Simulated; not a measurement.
# The first electron to leave As¹³⁺

Aim: remove one electron from each of the outer sub-shells of As¹³⁺ ([Ar] 3d2) in turn, let the ion relax, and find the cheapest removal. The parent's configuration is the lowest that an earlier search found at this level.

The numbers are computed with a radial shooting solver on a logarithmic mesh, Libxc functionals (scalar-relativistic Kohn-Sham, PBEsol, spin-polarised, spherical densities, finite nucleus; open shells are filled with parallel spins first), except any that are marked as measured or tabulated.

1 further run of the same task is left out (set aside as unsound or not needed).

## Step 1: The system

| Item | Value |
| --- | --- |
| element | arsenic (Z = 33) |
| charge | +13 |
| electrons | 20 |
| configuration | [Ar] 3d2 |
| nuclear rms radius | 4.0968 fm |

Outer shells as boxes (Hund's rule):

As¹³⁺
```
[Ar] core
3d [↑ ][↑ ][  ][  ][  ]
```

In the logs a row gives level, spin channel, occupation and eigenvalue; Etot, Ekin, Encl (electron-nucleus), Eh (Hartree) and Exc are energies, all in hartree; err is the last residual, it the number of iterations.

## Step 2: The parent, As¹³⁺

The parent was computed earlier with the same settings: E = -2182.272204 hartree. Its outer levels (eV):

```
  level  occupation  energy (eV)
  2p up           3      -1715.0
2p down           3      -1712.6
  3s up           1      -544.27
3s down           1      -539.77
  3p up           3      -486.47
3p down           3      -481.91
  3d up           2      -396.54
3d down           0      -391.35
```

## Step 3: Remove 3d: [Ar] 3d1

Settings of this run:

```text
Z 33
configuration [Ar] 3d1
relativity scalar-relativistic
functional pbe_sol,pbe_sol
spin polarised
nucleus finite rms 4.0968 fm
c 137.035999084
```

Log:

```text
1s      1   1.0000        -447.20221680
2s      1   1.0000         -71.68259239
2p      1   3.0000         -65.00002540
3s      1   1.0000         -21.50822924
3p      1   3.0000         -19.38713791
3d      1   1.0000         -16.13874509
1s      2   1.0000        -447.20173592
2s      2   1.0000         -71.61871475
2p      2   3.0000         -64.95219147
3s      2   1.0000         -21.42006321
3p      2   3.0000         -19.29724029
3d      2   0.0000         -16.03498742
Etot -2166.922466752842
Ekin 2211.043063234537
Encl -4895.800985882693
Eh 585.0306200069722
Exc -67.1951641116586
err 3.6090964058970967e-09
it 13
```

E − E(parent) = 417.69 eV.

## Step 4: Remove 3p: [Ne] 3s2 3p5 3d2

Settings, as their differences from step 3:

```diff
@@ -1,3 +1,3 @@
 Z 33
-configuration [Ar] 3d1
+configuration [Ne] 3s2 3p5 3d2
 relativity scalar-relativistic
```

Log:

```text
1s      1   1.0000        -447.34092646
2s      1   1.0000         -71.61683923
2p      1   3.0000         -64.95403385
3s      1   1.0000         -21.54445936
3p      1   3.0000         -19.42516538
3d      1   2.0000         -16.15600045
1s      2   1.0000        -447.30362172
2s      2   1.0000         -71.46558332
2p      2   3.0000         -64.82194023
3s      2   1.0000         -21.26041284
3p      2   2.0000         -19.13836451
3d      2   0.0000         -15.85622309
Etot -2163.853244472177
Ekin 2207.840747479202
Encl -4890.346462839907
Eh 585.9717053562366
Exc -67.31923446770854
err 3.288793643005732e-09
it 13
```

E − E(parent) = 501.21 eV.

## Step 5: Remove 3s: [Ne] 3s1 3p6 3d2

Settings, as their differences from step 4:

```diff
@@ -1,3 +1,3 @@
 Z 33
-configuration [Ne] 3s2 3p5 3d2
+configuration [Ne] 3s1 3p6 3d2
 relativity scalar-relativistic
```

Log:

```text
1s      1   1.0000        -447.28520548
2s      1   1.0000         -71.59342099
2p      1   3.0000         -64.91606655
3s      1   1.0000         -21.54183895
3p      1   3.0000         -19.41981771
3d      1   2.0000         -16.15124550
1s      2   1.0000        -447.24363847
2s      2   1.0000         -71.43654344
2p      2   3.0000         -64.79008185
3s      2   0.0000         -21.25280617
3p      2   3.0000         -19.13221887
3d      2   0.0000         -15.85294679
Etot -2161.7314675907523
Ekin 2205.4647303979355
Encl -4886.300384956792
Eh 586.395279475186
Exc -67.29109250708154
err 4.18119538145413e-09
it 13
```

E − E(parent) = 558.94 eV.

## Step 6: Remove 2p: [He] 2s2 2p5 3s2 3p6 3d2

Settings, as their differences from step 5:

```diff
@@ -1,3 +1,3 @@
 Z 33
-configuration [Ne] 3s1 3p6 3d2
+configuration [He] 2s2 2p5 3s2 3p6 3d2
 relativity scalar-relativistic
```

Log:

```text
1s      1   1.0000        -450.93187380
2s      1   1.0000         -73.65800268
2p      1   3.0000         -67.30608306
3s      1   1.0000         -21.90306296
3p      1   3.0000         -19.81986669
3d      1   2.0000         -16.59951869
1s      2   1.0000        -450.73052096
2s      2   1.0000         -73.21398888
2p      2   2.0000         -66.83666741
3s      2   1.0000         -21.69812470
3p      2   3.0000         -19.60393446
3d      2   0.0000         -16.34159763
Etot -2117.417307418747
Ekin 2160.9826147310405
Encl -4771.719388083882
Eh 558.2933319728827
Exc -64.97386603878797
err 2.352366015269921e-09
it 13
```

E − E(parent) = 1764.8 eV.

## Step 7: Summary of results

```csv
case,final configuration,Δ-SCF (eV),−ε of the level emptied (eV)
remove 3d,[Ar] 3d1,417.69,396.54
remove 3p,[Ne] 3s2 3p5 3d2,501.21,481.91
remove 3s,[Ne] 3s1 3p6 3d2,558.94,539.77
remove 2p,[He] 2s2 2p5 3s2 3p6 3d2,1764.8,1712.6
```

In words: The 3d electron leaves first, at 417.69 eV; the next cheapest, 3p, costs 501.21 eV. 3d is also the highest occupied level of the parent. NIST lists 418 eV (theoretical), between the same two configurations. Open shells are spherical and high-spin; term and fine-structure splittings are not resolved.

Cost: 5 timed runs behind this took 0.08 to 0.1 s of wall time each (median 0.09 s), on one thread (processor not recorded).
